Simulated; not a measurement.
# CH₄BFTeZn: one molecule under many settings

How do the results and run time of CH₄BFTeZn respond when the settings are drawn wide?

The runs use an electronic-structure code, Gaussian basis; the settings change from run to run.

## (1) The molecule

The geometry comes from an earlier relaxation with PBE0-D4 in a triple-zeta def2 set; it is a stationary point, not always the lowest conformer. Te takes a core potential in def2 sets; no spin-orbit term is included.

SMILES `[CH3][Zn][Te]BF`, 9 atoms, charge 0, spin multiplicity 1.

Atoms are counted from 1 here; the program's logs count them from 0.

Bond lengths: C1–Zn2 1.942 Å, C1–H6 1.092 Å, C1–H7 1.092 Å, C1–H8 1.092 Å, Zn2–Te3 2.506 Å, Te3–B4 2.145 Å, B4–F5 1.329 Å, B4–H9 1.196 Å. Angles: Zn2–C1–H6 110.6°, Zn2–C1–H7 110.3°, Zn2–C1–H8 110.2°, H6–C1–H7 108.6°, H6–C1–H8 108.6°, H7–C1–H8 108.5°, C1–Zn2–Te3 179.7°, Zn2–Te3–B4 89.5°, Te3–B4–F5 121.4°, Te3–B4–H9 120.5°, F5–B4–H9 118.1°.

Geometry (Å):

```
C    -0.75644   -1.37422   -1.57464
Zn    0.40526   -0.74577   -0.15081
Te    1.91030    0.05558    1.68625
B     0.72497    1.83569    1.85739
F    -0.33129    2.04117    1.07762
H    -0.37092   -2.30107   -2.00433
H    -1.76075   -1.56092   -1.18908
H    -0.82200   -0.62478   -2.36599
H     1.00087    2.67431    2.66358
```

## (2) r2SCAN50/def2-TZVP

in.yaml reads:

```yaml
crystal:
  periodic: [false, false, false]
  atoms:
    - {symbol: C, position_ang: [-0.756441, -1.374216, -1.574640]}
    - {symbol: Zn, position_ang: [0.405263, -0.745765, -0.150808]}
    - {symbol: Te, position_ang: [1.910300, 0.055583, 1.686251]}
    - {symbol: B, position_ang: [0.724968, 1.835694, 1.857387]}
    - {symbol: F, position_ang: [-0.331288, 2.041169, 1.077623]}
    - {symbol: H, position_ang: [-0.370924, -2.301066, -2.004328]}
    - {symbol: H, position_ang: [-1.760745, -1.560920, -1.189082]}
    - {symbol: H, position_ang: [-0.822000, -0.624783, -2.365991]}
    - {symbol: H, position_ang: [1.000866, 2.674313, 2.663579]}
basis:
  gaussian: {orbitals: def2-TZVP}
hamiltonian: {xc: {name: r2SCAN50}}
```

On the command line:

```console
$ dft run in.yaml --threads 4 --pin off --events-out ev --progress --plain --max-ram 10444MiB
```

Output:

```text
Functional definition: r2SCAN50
  name "r2SCAN50"
  cite "Bursch, Neugebauer, Ehlert & Grimme, J. Chem. Phys. 156, 134105 (2022) doi:10.1063/5.0086040"
  cite "Furness, Kaplan, Ning, Perdew & Sun, J. Phys. Chem. Lett. 11, 8208 (2020) doi:10.1021/acs.jpclett.0c02405"
  cite "Furness, Kaplan, Ning, Perdew & Sun, J. Phys. Chem. Lett. 11, 9248 (2020) doi:10.1021/acs.jpclett.0c03077"
  parent r2scan
  parameter a = 0.5
  parameter k0 = 0.174
  parameter k1 = 0.065
  parameter a1 = 4.9479
  exchange = (1 - a)*r2scan_x(k0 = k0, k1 = k1, a1 = a1) + a*exact_x
  correlation = r2scan_c
1876 factors; their error is unknown
mean field evaluation 1: about -60203.3528 eV, gradient 5.1e1 eV
mean field evaluation 2: about -60203.0784 eV, gradient 5.7e1 eV
mean field evaluation 4: about -60208.4686 eV, gradient 2.9e0 eV
mean field evaluation 8: about -60208.4831 eV, gradient 6.2e-2 eV
mean field evaluation 16: about -60209.0744 eV, gradient 8.2e-4 eV
mean field -60209.07437147 eV, -2212.6426719752 hartree, gradient 4.5e-5 eV, S^2 0.000000; 0 other end points of the search recorded, 0 dependent functions left out
reference -60209.07437972 eV, -2212.6426722782 hartree; 39, 39 occupied and 176, 176 virtual orbitals, 1876 factors
Total energy: -60209.07437972 eV, -2212.6426722782 hartree
```

Run time: 5.5 s. Hardware: 4 threads of Arm Neoverse V2, shared host; peak memory 0.62 GiB.

## (3) RPBE/def2-SVPD

in.yaml: that of step 2 with these lines changed.

```diff
@@ -13,3 +13,3 @@
 basis:
-  gaussian: {orbitals: def2-TZVP}
-hamiltonian: {xc: {name: r2SCAN50}}
+  gaussian: {orbitals: def2-SVPD}
+hamiltonian: {xc: {name: RPBE}}
```

Launched as before.

Output:

```text
Functional definition: RPBE
  name "RPBE"
  cite "Hammer, Hansen & Nørskov, Phys. Rev. B 59, 7413 (1999) doi:10.1103/PhysRevB.59.7413"
  cite "Perdew, Burke & Ernzerhof, Phys. Rev. Lett. 77, 3865 (1996) doi:10.1103/PhysRevLett.77.3865"
  parameter kappa = 0.804
  parameter beta = 0.06672455060314922
  exchange = rpbe_x(kappa = kappa, mu = beta*pi^2/3)
  correlation = pbe_c(beta = beta)
1528 factors; their error is unknown
mean field evaluation 1: about -60187.0952 eV, gradient 8.3e1 eV
mean field evaluation 2: about -60145.9155 eV, gradient 1.5e2 eV
mean field evaluation 4: about -60200.1086 eV, gradient 2.0e1 eV
mean field evaluation 8: about -60200.9107 eV, gradient 1.7e-1 eV
mean field evaluation 16: about -60200.8586 eV, gradient 2.3e-4 eV
mean field -60200.85858918 eV, -2212.3407475448 hartree, gradient 2.8e-5 eV, S^2 0.000000; 0 other end points of the search recorded, 0 dependent functions left out
reference -60200.85866272 eV, -2212.3407502472 hartree; 39, 39 occupied and 125, 125 virtual orbitals, 1528 factors
Total energy: -60200.85866272 eV, -2212.3407502472 hartree
```

It took 1.9 s on 4 threads of Arm Neoverse V2, shared host.

## (4) RPA/def2-TZVPD

Set apart from the defaults: unrestricted orbitals, atoms shaken by 0.03 Å.

in.yaml reads:

```yaml
crystal:
  periodic: [false, false, false]
  atoms:
    - {symbol: C, position_ang: [-0.722271, -1.352580, -1.547884]}
    - {symbol: Zn, position_ang: [0.361920, -0.727702, -0.129432]}
    - {symbol: Te, position_ang: [1.921888, 0.138391, 1.668049]}
    - {symbol: B, position_ang: [0.691857, 1.828877, 1.815749]}
    - {symbol: F, position_ang: [-0.334502, 2.022239, 1.091946]}
    - {symbol: H, position_ang: [-0.329948, -2.313907, -2.044672]}
    - {symbol: H, position_ang: [-1.744226, -1.544878, -1.153771]}
    - {symbol: H, position_ang: [-0.820368, -0.581715, -2.354331]}
    - {symbol: H, position_ang: [1.016928, 2.677725, 2.696250]}
basis:
  gaussian: {orbitals: def2-TZVPD}
magnetization: {spin_polarized: true, initial_magnetization: 0}
hamiltonian: {xc: {name: HF}}
correlation: {method: rpa}
```

Launched as before.

Output:

```text
Functional definition: HF
  name "HF"
  cite "Fock, Z. Phys. 61, 126 (1930) doi:10.1007/BF01340294"
  parent pbe
  exchange = exact_x
  correlation = 0
1981 factors; integrals over basis functions are off by at most 9.3e-4 eV
mean field evaluation 1: about -60114.6554 eV, gradient 2.5e1 eV
mean field evaluation 2: about -60114.6595 eV, gradient 2.5e1 eV
mean field evaluation 4: about -60117.5390 eV, gradient 3.9e0 eV
mean field evaluation 8: about -60117.5995 eV, gradient 1.2e-1 eV
mean field -60117.59976601 eV, -2209.2810422283 hartree, gradient 2.3e-6 eV, S^2 0.000000; 0 other end points of the search recorded, 0 dependent functions left out
12 core orbitals not correlated, not the lowest: weight in the atoms' cores, before any rotation towards them, 1.000 or more for the frozen orbitals, at most 0.000 for the correlated occupied ones
reference -60117.59976601 eV, -2209.2810422283 hartree; 27, 27 occupied and 221, 221 virtual orbitals, 1981 factors
Total energy: -60163.99520352 eV, -2210.9860431089 hartree
```

It took 15 s on 4 threads of Arm Neoverse V2, shared host; peak memory 1.1 GiB.

⟨S²⟩ 0.000.

## (5) rPW86-PBE/def2-SVP

This run has charge +1, multiplicity 2, atoms shaken by 0.08 Å, finite nuclei, D3(BJ) dispersion, the search for lower states set to light.

in.yaml reads:

```yaml
crystal:
  periodic: [false, false, false]
  atoms:
    - {symbol: C, position_ang: [-0.768313, -1.336451, -1.595741]}
    - {symbol: Zn, position_ang: [0.511403, -0.856875, 0.004771]}
    - {symbol: Te, position_ang: [1.847902, 0.159370, 1.668824]}
    - {symbol: B, position_ang: [0.732448, 1.781942, 1.854619]}
    - {symbol: F, position_ang: [-0.268745, 2.010106, 1.087399]}
    - {symbol: H, position_ang: [-0.479836, -2.321094, -2.067974]}
    - {symbol: H, position_ang: [-1.760774, -1.472293, -1.104242]}
    - {symbol: H, position_ang: [-0.838620, -0.706097, -2.373549]}
    - {symbol: H, position_ang: [0.871204, 2.668869, 2.631642]}
basis:
  gaussian: {orbitals: def2-SVP, nuclear_model: gaussian}
total_charge: 1
magnetization: {spin_polarized: true, initial_magnetization: 1}
hamiltonian: {xc: {name: rPW86-PBE}, dispersion: d3bj}
scf: {lower_state_search: light}
```

The command is unchanged.

Output:

```text
Functional definition: rPW86-PBE
  name "rPW86-PBE"
  cite "Murray, Lee & Langreth, J. Chem. Theory Comput. 5, 2754 (2009) doi:10.1021/ct900365q"
  cite "Perdew, Burke & Ernzerhof, Phys. Rev. Lett. 77, 3865 (1996) doi:10.1103/PhysRevLett.77.3865"
  parent pbe
  exchange = rpw86_x
  correlation = pbe_c
1370 factors; their error is unknown
mean field evaluation 1: about -60190.4903 eV, gradient 9.0e1 eV
mean field evaluation 2: about -59741.8841 eV, gradient 2.2e2 eV
mean field evaluation 4: about -60221.3055 eV, gradient 3.0e1 eV
mean field evaluation 8: about -60226.6381 eV, gradient 5.8e0 eV
mean field evaluation 16: about -60226.9543 eV, gradient 4.8e-3 eV
mean field evaluation 32: about -60225.8042 eV, gradient 2.3e0 eV
mean field -60226.95425458 eV, -2213.2997455600 hartree, gradient 9.8e-6 eV, S^2 0.753553; 4 other end points of the search recorded, 0 dependent functions left out
reference -60226.95437159 eV, -2213.2997498600 hartree; 39, 38 occupied and 80, 81 virtual orbitals, 1370 factors
Total energy: -60227.15481662 eV, -2213.3071160790 hartree
```

Run time: 12 s. Hardware: 4 threads of Arm Neoverse V2, shared host; peak memory 0.45 GiB.

⟨S²⟩ 0.754.

## (6) B97/def2-SVPD

Set apart from the defaults: relativity set to scalar.

in.yaml reads:

```yaml
crystal:
  periodic: [false, false, false]
  atoms:
    - {symbol: C, position_ang: [-0.756441, -1.374216, -1.574640]}
    - {symbol: Zn, position_ang: [0.405263, -0.745765, -0.150808]}
    - {symbol: Te, position_ang: [1.910300, 0.055583, 1.686251]}
    - {symbol: B, position_ang: [0.724968, 1.835694, 1.857387]}
    - {symbol: F, position_ang: [-0.331288, 2.041169, 1.077623]}
    - {symbol: H, position_ang: [-0.370924, -2.301066, -2.004328]}
    - {symbol: H, position_ang: [-1.760745, -1.560920, -1.189082]}
    - {symbol: H, position_ang: [-0.822000, -0.624783, -2.365991]}
    - {symbol: H, position_ang: [1.000866, 2.674313, 2.663579]}
basis:
  gaussian: {orbitals: def2-SVPD}
hamiltonian: {xc: {name: B97}, pseudopotentials: {relativity: scalar}}
output: {forces: true}
```

Same command.

Output:

```text
Functional definition: B97
  name "B97"
  cite "Becke, J. Chem. Phys. 107, 8554 (1997) doi:10.1063/1.475007"
  parameter cx = 0.1943
  parameter cx0 = 0.8094
  parameter cx1 = 0.5073
  parameter cx2 = 0.7481
  parameter css0 = 0.1737
  parameter css1 = 2.3487
  parameter css2 = -2.4868
  parameter cos0 = 0.9454
  parameter cos1 = 0.7471
  parameter cos2 = -4.5961
  exchange = spin_sum(e_x_unif_s*poly(b97_u_x, cx0, cx1, cx2)) + cx*exact_x
  correlation = spin_sum(e_c_pw_same_spin*poly(b97_u_same, css0, css1, css2))
      + integral(e_c_pw_opposite_spin*poly(b97_u_opposite, cos0, cos1, cos2))
1697 factors; integrals over basis functions are off by at most 1.2e-3 eV
mean field evaluation 1: about -60550.5586 eV, gradient 6.4e1 eV
mean field evaluation 2: about -60538.0716 eV, gradient 9.6e1 eV
mean field evaluation 4: about -60559.0538 eV, gradient 5.3e0 eV
mean field evaluation 8: about -60559.2095 eV, gradient 5.0e-1 eV
mean field evaluation 16: about -60559.2101 eV, gradient 6.5e-5 eV
mean field -60559.21009761 eV, -2225.5099225801 hartree, gradient 6.8e-5 eV, S^2 0.000000; 0 other end points of the search recorded, 0 dependent functions left out
the calculation of the forces begins
reference -60559.21014565 eV, -2225.5099243456 hartree; 39, 39 occupied and 125, 125 virtual orbitals, 1697 factors
Total energy: -60559.21014565 eV, -2225.5099243456 hartree
Relativity: scalar
Atom 0 at    -0.756441    -1.374216    -1.574640 Å, force     0.247309     0.127670     0.305043 eV/Å
Atom 1 at     0.405263    -0.745765    -0.150808 Å, force    -0.092266    -0.020082    -0.095665 eV/Å
Atom 2 at     1.910300     0.055583     1.686251 Å, force     0.270656    -0.180076     0.114241 eV/Å
Atom 3 at     0.724968     1.835694     1.857387 Å, force     0.252324     0.005838     0.223387 eV/Å
Atom 4 at    -0.331288     2.041169     1.077623 Å, force    -0.447968     0.064240    -0.345324 eV/Å
Atom 5 at    -0.370924    -2.301066    -2.004328 Å, force     0.086417    -0.283518    -0.158303 eV/Å
Atom 6 at    -1.760745    -1.560920    -1.189082 Å, force    -0.320538    -0.071452     0.080301 eV/Å
Atom 7 at    -0.822000    -0.624783    -2.365991 Å, force    -0.043577     0.205156    -0.266690 eV/Å
Atom 8 at     1.000866     2.674313     2.663579 Å, force     0.047643     0.152225     0.143010 eV/Å
Dipole moment:    -0.037971    -0.205694    -0.170607 e Å
```

Run time: 8 s. Hardware: 4 threads of Arm Neoverse V2, shared host; peak memory 0.58 GiB.

Largest force 0.569 eV/Å, dipole 1.30 D.

[end of part 1 of 2]
